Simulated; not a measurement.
Program: an electronic-structure code.

The input (input.yaml):

```yaml
crystal:
  lattice:
    - [-3.5916, -3.5916, 0.0]
    - [3.5916, -3.5916, 0.0]
    - [0.0, 0.0, 5.179]
  atoms:
    - { symbol: Zr, position: [0.49714452, 0.50313412, -0.00419198] }
    - { symbol: Zr, position: [-0.00300337, 0.50319019, 0.49304672] }
    - { symbol: O, position: [0.2476493, 0.75359703, 0.25258872] }
    - { symbol: O, position: [0.24650849, 0.75243819, 0.75676515] }
    - { symbol: O, position: [0.24765933, 0.25268976, 0.25263475] }
    - { symbol: O, position: [0.24648129, 0.25383187, 0.75681196] }
    - { symbol: Zr, position: [-0.00282402, 0.00312618, -0.00434944] }
    - { symbol: Zr, position: [0.49704499, 0.00318928, 0.50599045] }
    - { symbol: O, position: [0.74670012, 0.2526273, 0.25257987] }
    - { symbol: O, position: [0.7478215, 0.2538321, 0.75675936] }
    - { symbol: O, position: [0.74666166, 0.75366541, 0.25260596] }
    - { symbol: O, position: [0.74784344, 0.75242344, 0.7567974] }
    - { symbol: Zr, position: [0.49721095, 0.00311862, 0.01403] }
basis:
  ecutwfc: 420.0
kpoints:
  mp_grid: { grid: [2, 2, 2] }
hamiltonian:
  xc: pbe
scf:
  occupations: { method: gaussian, width: 0.05 }
  lower_state_search: "off"
  max_iter: 53
neb:
  images: 3
  f_tol: 0.05
  max_iterations: 8
  order_check: false
  spring: 100.0
  optimiser: fire
  final_atoms:
    - { symbol: Zr, position: [0.49714452, 0.50313412, -0.00419198] }
    - { symbol: Zr, position: [-0.00300337, 0.50319019, 0.49304672] }
    - { symbol: O, position: [0.2476493, 0.75359703, 0.25258872] }
    - { symbol: O, position: [0.24650849, 0.75243819, 0.75676515] }
    - { symbol: O, position: [0.24765933, 0.25268976, 0.25263475] }
    - { symbol: O, position: [0.24648129, 0.25383187, 0.75681196] }
    - { symbol: Zr, position: [-0.00282402, 0.00312618, -0.00434944] }
    - { symbol: Zr, position: [0.49704499, 0.00318928, 0.50599045] }
    - { symbol: O, position: [0.74670012, 0.2526273, 0.25257987] }
    - { symbol: O, position: [0.7478215, 0.2538321, 0.75675936] }
    - { symbol: O, position: [0.74666166, 0.75366541, 0.25260596] }
    - { symbol: O, position: [0.74784344, 0.75242344, 0.7567974] }
    - { symbol: Zr, position: [0.49721095, 0.00311862, 0.01403] }
```

Launched with:

```bash
$ dft run input.yaml --threads 1 --pin off --max-ram 3072MiB --backend cpu --events-out ev --progress --plain --runs-dir out
```

Problem. Does this input run?

Solution. The input was rejected before any iteration.

```
Error: invalid value for `neb.final_atoms`: is identical to crystal.atoms — the two endpoints must differ for a path to exist
```

Time and hardware: the PBE path search behind this (13 atoms in its input) lasted 0.01 s of wall time on one thread of Arm Neoverse V2. The host was shared with other jobs. The program was a development build.
